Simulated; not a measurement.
# GaSiNH (quartet): relaxing a cheap start

Where does this start of GaSiNH (quartet) end when it is relaxed?

Computed with an electronic-structure code, Gaussian basis. Level: UKS PBE0/def2-TZVP.

### 1 Where the work starts

4 atoms, charge 0, spin multiplicity 4.

Atoms are counted from 1 here; the program's logs count them from 0.

Bond lengths: Ga1–Si2 2.506 Å, Ga1–H4 1.965 Å, Si2–N3 1.647 Å. Angles: Si2–Ga1–H4 86.4°, Ga1–Si2–N3 168.4°.

The start was built by rule and, where that kept it together, relaxed with GFN2-xTB. Sticks and bond lists go by distance. No spin-orbit coupling is included. 

### 2 Relaxation

in.yaml

```yaml
crystal:
  periodic: [false, false, false]
  atoms:
    - {symbol: Ga, position_ang: [-1.119301, -0.203929, -0.001788]}
    - {symbol: Si, position_ang: [1.365523, 0.117639, 0.001339]}
    - {symbol: N, position_ang: [2.923511, 0.652836, 0.005443]}
    - {symbol: H, position_ang: [-1.249187, 1.756543, 0.010757]}
basis:
  gaussian: {orbitals: def2-TZVP}
magnetization: {spin_polarized: true, initial_magnetization: 3}
hamiltonian: {xc: pbe0}
relax: {f_tol: 0.004, max_steps: 80}
```

Run with:

```bash
dft run in.yaml --threads 1 --pin off --events-out ev --progress --plain --max-ram 2176MiB
```

Standard output:

```text
Functional definition: PBE0
  name "PBE0"
  cite "Adamo & Barone, J. Chem. Phys. 110, 6158 (1999) doi:10.1063/1.478522"
  cite "Perdew, Burke & Ernzerhof, Phys. Rev. Lett. 77, 3865 (1996) doi:10.1103/PhysRevLett.77.3865"
  parent pbe
  parameter a = 0.25
  parameter kappa = 0.804
  parameter beta = 0.06672455060314922
  exchange = (1 - a)*pbe_x(kappa = kappa, mu = beta*pi^2/3) + a*exact_x
  correlation = pbe_c(beta = beta)
880 factors; their error is unknown
mean field evaluation 1: about -61723.7900 eV, gradient 6.0e1 eV
mean field evaluation 2: about -61485.1567 eV, gradient 1.4e2 eV
mean field evaluation 4: about -61735.4677 eV, gradient 2.9e1 eV
mean field evaluation 8: about -61743.9321 eV, gradient 1.5e0 eV
mean field evaluation 16: about -61744.1638 eV, gradient 1.1e-1 eV
mean field evaluation 32: about -61744.3910 eV, gradient 2.4e-4 eV
mean field evaluation 64: about -61744.4071 eV, gradient 4.9e-1 eV
mean field -61744.55963887 eV, -2269.0707147630 hartree, gradient 2.8e-6 eV, S^2 3.781590; 7 other end points of the search recorded, 0 dependent functions left out
the calculation of the forces begins
reference -61744.55966554 eV, -2269.0707157430 hartree; 28, 25 occupied and 94, 97 virtual orbitals, 880 factors
relax step   1: F+E_penalty+E_count = -61744.55963887 eV  Δ(F+E_penalty+E_count) = +0.000e0 eV  max|allowed force component| = 2.125e0 eV/Å  Δτ_max = 0.0000 Å  (291 SCF iters, accepted)
these checks for a lower state are left out or cut short: starts, cluster_reference, orbital_swaps, neighbouring_geometries, increment
880 factors; their error is unknown
mean field evaluation 96: about -61745.1394 eV, gradient 2.2e-5 eV
mean field -61745.13943544 eV, -2269.0920218938 hartree, gradient 9.8e-6 eV, S^2 3.767994; 0 other end points of the search recorded, 0 dependent functions left out
the calculation of the forces begins
reference -61745.13946256 eV, -2269.0920228903 hartree; 28, 25 occupied and 94, 97 virtual orbitals, 880 factors
relax step   2: F+E_penalty+E_count = -61745.13943544 eV  Δ(F+E_penalty+E_count) = -5.798e-1 eV  max|allowed force component| = 6.427e-1 eV/Å  Δτ_max = 0.1949 Å  (66 SCF iters, accepted)
these checks for a lower state are left out or cut short: starts, cluster_reference, orbital_swaps, neighbouring_geometries, increment
880 factors; their error is unknown
mean field -61745.25653460 eV, -2269.0963252086 hartree, gradient 1.1e-6 eV, S^2 3.770648; 0 other end points of the search recorded, 0 dependent functions left out
the calculation of the forces begins
reference -61745.25656198 eV, -2269.0963262145 hartree; 28, 25 occupied and 94, 97 virtual orbitals, 880 factors
relax step   3: F+E_penalty+E_count = -61745.25653460 eV  Δ(F+E_penalty+E_count) = -1.171e-1 eV  max|allowed force component| = 2.312e-1 eV/Å  Δτ_max = 0.1947 Å  (67 SCF iters, accepted)
[... from here on, the SCF cycles and remarks between the steps are left out ...]
relax step   4: F+E_penalty+E_count = -61745.32500356 eV  Δ(F+E_penalty+E_count) = -6.847e-2 eV  max|allowed force component| = 1.041e0 eV/Å  Δτ_max = 0.1992 Å  (68 SCF iters, accepted)
relax step   5: F+E_penalty+E_count = -61745.39208092 eV  Δ(F+E_penalty+E_count) = -6.708e-2 eV  max|allowed force component| = 1.129e0 eV/Å  Δτ_max = 0.1967 Å  (65 SCF iters, accepted)
relax step   6: F+E_penalty+E_count = -61745.45360835 eV  Δ(F+E_penalty+E_count) = -6.153e-2 eV  max|allowed force component| = 8.999e-1 eV/Å  Δτ_max = 0.1946 Å  (63 SCF iters, accepted)
relax step   7: F+E_penalty+E_count = -61745.46850046 eV  Δ(F+E_penalty+E_count) = -1.489e-2 eV  max|allowed force component| = 2.817e-1 eV/Å  Δτ_max = 0.1996 Å  (62 SCF iters, accepted)
relax step   8: F+E_penalty+E_count = -61745.50817118 eV  Δ(F+E_penalty+E_count) = -3.967e-2 eV  max|allowed force component| = 1.554e-1 eV/Å  Δτ_max = 0.0923 Å  (58 SCF iters, accepted)
relax step   9: F+E_penalty+E_count = -61745.51861452 eV  Δ(F+E_penalty+E_count) = -1.044e-2 eV  max|allowed force component| = 6.451e-2 eV/Å  Δτ_max = 0.0659 Å  (57 SCF iters, accepted)
relax step  10: F+E_penalty+E_count = -61745.52636420 eV  Δ(F+E_penalty+E_count) = -7.750e-3 eV  max|allowed force component| = 4.174e-1 eV/Å  Δτ_max = 0.1937 Å  (65 SCF iters, accepted)
relax step  11: F+E_penalty+E_count = -61745.54543927 eV  Δ(F+E_penalty+E_count) = -1.908e-2 eV  max|allowed force component| = 4.342e-1 eV/Å  Δτ_max = 0.1356 Å  (65 SCF iters, accepted)
relax step  12: F+E_penalty+E_count = -61745.55263923 eV  Δ(F+E_penalty+E_count) = -7.200e-3 eV  max|allowed force component| = 1.634e-1 eV/Å  Δτ_max = 0.0381 Å  (59 SCF iters, accepted)
relax step  13: F+E_penalty+E_count = -61745.54999942 eV  Δ(F+E_penalty+E_count) = +2.640e-3 eV  max|allowed force component| = 1.955e-1 eV/Å  Δτ_max = 0.0631 Å  (57 SCF iters, rejected (line search))
relax step  14: F+E_penalty+E_count = -61745.55524076 eV  Δ(F+E_penalty+E_count) = -2.602e-3 eV  max|allowed force component| = 2.605e-2 eV/Å  Δτ_max = 0.0310 Å  (58 SCF iters, accepted)
relax step  15: F+E_penalty+E_count = -61745.55911971 eV  Δ(F+E_penalty+E_count) = -3.879e-3 eV  max|allowed force component| = 5.882e-2 eV/Å  Δτ_max = 0.0803 Å  (60 SCF iters, accepted)
relax step  16: F+E_penalty+E_count = -61745.56234082 eV  Δ(F+E_penalty+E_count) = -3.221e-3 eV  max|allowed force component| = 1.969e-1 eV/Å  Δτ_max = 0.1434 Å  (64 SCF iters, accepted)
relax step  17: F+E_penalty+E_count = -61745.56750037 eV  Δ(F+E_penalty+E_count) = -5.160e-3 eV  max|allowed force component| = 1.560e-1 eV/Å  Δτ_max = 0.0723 Å  (58 SCF iters, accepted)
relax step  18: F+E_penalty+E_count = -61745.56887299 eV  Δ(F+E_penalty+E_count) = -1.373e-3 eV  max|allowed force component| = 8.757e-2 eV/Å  Δτ_max = 0.0169 Å  (57 SCF iters, accepted)
relax step  19: F+E_penalty+E_count = -61745.57673157 eV  Δ(F+E_penalty+E_count) = -7.859e-3 eV  max|allowed force component| = 2.664e-1 eV/Å  Δτ_max = 0.1951 Å  (63 SCF iters, accepted)
relax step  20: F+E_penalty+E_count = -61745.58777906 eV  Δ(F+E_penalty+E_count) = -1.105e-2 eV  max|allowed force component| = 5.055e-1 eV/Å  Δτ_max = 0.1848 Å  (68 SCF iters, accepted)
relax step  21: F+E_penalty+E_count = -61745.63690756 eV  Δ(F+E_penalty+E_count) = -4.913e-2 eV  max|allowed force component| = 4.620e-1 eV/Å  Δτ_max = 0.1930 Å  (60 SCF iters, accepted)
relax step  22: F+E_penalty+E_count = -61745.70613442 eV  Δ(F+E_penalty+E_count) = -6.923e-2 eV  max|allowed force component| = 4.617e-1 eV/Å  Δτ_max = 0.1952 Å  (63 SCF iters, accepted)
relax step  23: F+E_penalty+E_count = -61745.79115657 eV  Δ(F+E_penalty+E_count) = -8.502e-2 eV  max|allowed force component| = 1.959e0 eV/Å  Δτ_max = 0.1951 Å  (183 SCF iters, accepted)
relax step  24: F+E_penalty+E_count = -61745.89473944 eV  Δ(F+E_penalty+E_count) = -1.036e-1 eV  max|allowed force component| = 1.284e0 eV/Å  Δτ_max = 0.0622 Å  (53 SCF iters, accepted)
relax step  25: F+E_penalty+E_count = -61745.94436499 eV  Δ(F+E_penalty+E_count) = -4.963e-2 eV  max|allowed force component| = 3.761e-1 eV/Å  Δτ_max = 0.0585 Å  (46 SCF iters, accepted)
relax step  26: F+E_penalty+E_count = -61745.94603229 eV  Δ(F+E_penalty+E_count) = -1.667e-3 eV  max|allowed force component| = 2.677e-1 eV/Å  Δτ_max = 0.0121 Å  (65 SCF iters, accepted)
relax step  27: F+E_penalty+E_count = -61745.94776448 eV  Δ(F+E_penalty+E_count) = -1.732e-3 eV  max|allowed force component| = 1.158e-2 eV/Å  Δτ_max = 0.0097 Å  (62 SCF iters, accepted)
relax step  28: F+E_penalty+E_count = -61745.94779537 eV  Δ(F+E_penalty+E_count) = -3.088e-5 eV  max|allowed force component| = 1.314e-2 eV/Å  Δτ_max = 0.0046 Å  (63 SCF iters, accepted)
these checks for a lower state are left out or cut short: starts, cluster_reference, orbital_swaps, neighbouring_geometries, increment
880 factors; their error is unknown
mean field -61745.94780089 eV, -2269.1217287762 hartree, gradient 1.4e-5 eV, S^2 3.777826; 0 other end points of the search recorded, 0 dependent functions left out
the calculation of the forces begins
reference -61745.94782758 eV, -2269.1217297569 hartree; 28, 25 occupied and 94, 97 virtual orbitals, 880 factors
relax step  29: F+E_penalty+E_count = -61745.94780089 eV  Δ(F+E_penalty+E_count) = -5.528e-6 eV  max|allowed force component| = 4.921e-4 eV/Å  Δτ_max = 0.0006 Å  (53 SCF iters, accepted)
880 factors; their error is unknown
mean field evaluation 448: about -61745.9478 eV, gradient 1.0e-1 eV
mean field -61745.94780089 eV, -2269.1217287762 hartree, gradient 1.4e-5 eV, S^2 3.777826; 3 other end points of the search recorded, 0 dependent functions left out
the calculation of the forces begins
reference -61745.94782758 eV, -2269.1217297569 hartree; 28, 25 occupied and 94, 97 virtual orbitals, 880 factors
Total energy: -61745.94782758 eV, -2269.1217297569 hartree
Atom 0 at    -0.112480     0.733637     0.004667 Å, force    -0.000465    -0.000178    -0.000001 eV/Å
Atom 1 at     2.128446     1.430802     0.010099 Å, force     0.000492     0.000098     0.000001 eV/Å
Atom 2 at     1.520917    -0.212098    -0.000710 Å, force    -0.000201     0.000119     0.000001 eV/Å
Atom 3 at    -1.616337     0.370748     0.001695 Å, force     0.000174    -0.000039    -0.000000 eV/Å
Dipole moment:    -0.336179     0.187753     0.001062 e Å
```

Wall time 12 min (1 thread of Arm Neoverse N1, shared host); peak memory 0.45 GiB.

Step by step: (the energy doesn't fall at every step)

```tsv
step	energy from step 1 (eV)	largest force component (eV/Å)
1	0.0000	2.1253
2	-0.5798	0.6427
3	-0.6969	0.2312
4	-0.7654	1.0407
5	-0.8324	1.1287
6	-0.8940	0.8999
7	-0.9089	0.2817
8	-0.9485	0.1554
9	-0.9590	0.0645
10	-0.9667	0.4174
11	-0.9858	0.4342
12	-0.9930	0.1634
13	-0.9904	0.1955
14	-0.9956	0.0261
15	-0.9995	0.0588
16	-1.0027	0.1969
17	-1.0079	0.1560
18	-1.0092	0.0876
19	-1.0171	0.2664
20	-1.0281	0.5055
21	-1.0773	0.4620
22	-1.1465	0.4617
23	-1.2315	1.9592
24	-1.3351	1.2842
25	-1.3847	0.3761
26	-1.3864	0.2677
27	-1.3881	0.0116
28	-1.3882	0.0131
29	-1.3882	0.0005
```

Bond lengths before and after, largest changes first:

```tsv
bond	before (Å)	after (Å)	change (Å)
Ga1–N3	4.133	1.887	-2.245
Ga1–H4	1.965	1.547	-0.418
Ga1–Si2	2.506	2.347	-0.159
Si2–N3	1.647	1.752	+0.104
```

Mulliken charges at the end point, from the report:

```tsv
atom	value (e)
Ga1	0.28
Si2	0.04
N3	-0.32
H4	0.00
```

At the end: Bond lengths: Ga1–Si2 2.347 Å, Ga1–N3 1.887 Å, Ga1–H4 1.547 Å, Si2–N3 1.752 Å. Angles: Si2–Ga1–N3 47.4°, Si2–Ga1–H4 176.3°, N3–Ga1–H4 136.4°, Ga1–Si2–N3 52.4°, Ga1–N3–Si2 80.2°.

### 3 Outcome

| quantity | value |
| --- | --- |
| steps | 29 |
| energy gained | 1.388 eV |
| shift from the start (rms) | 1.031 Å |
| total energy | -61745.9478 eV |
| dipole moment | 1.85 D |
| ⟨S²⟩ | 3.778 |

**Reading.** By distance, Ga1–N3 formed. Ga1–N3 went from 4.133 to 1.887 Å. No vibrations were run, so this is a stationary point, not a proven minimum, and this spin need not be the ground state's.
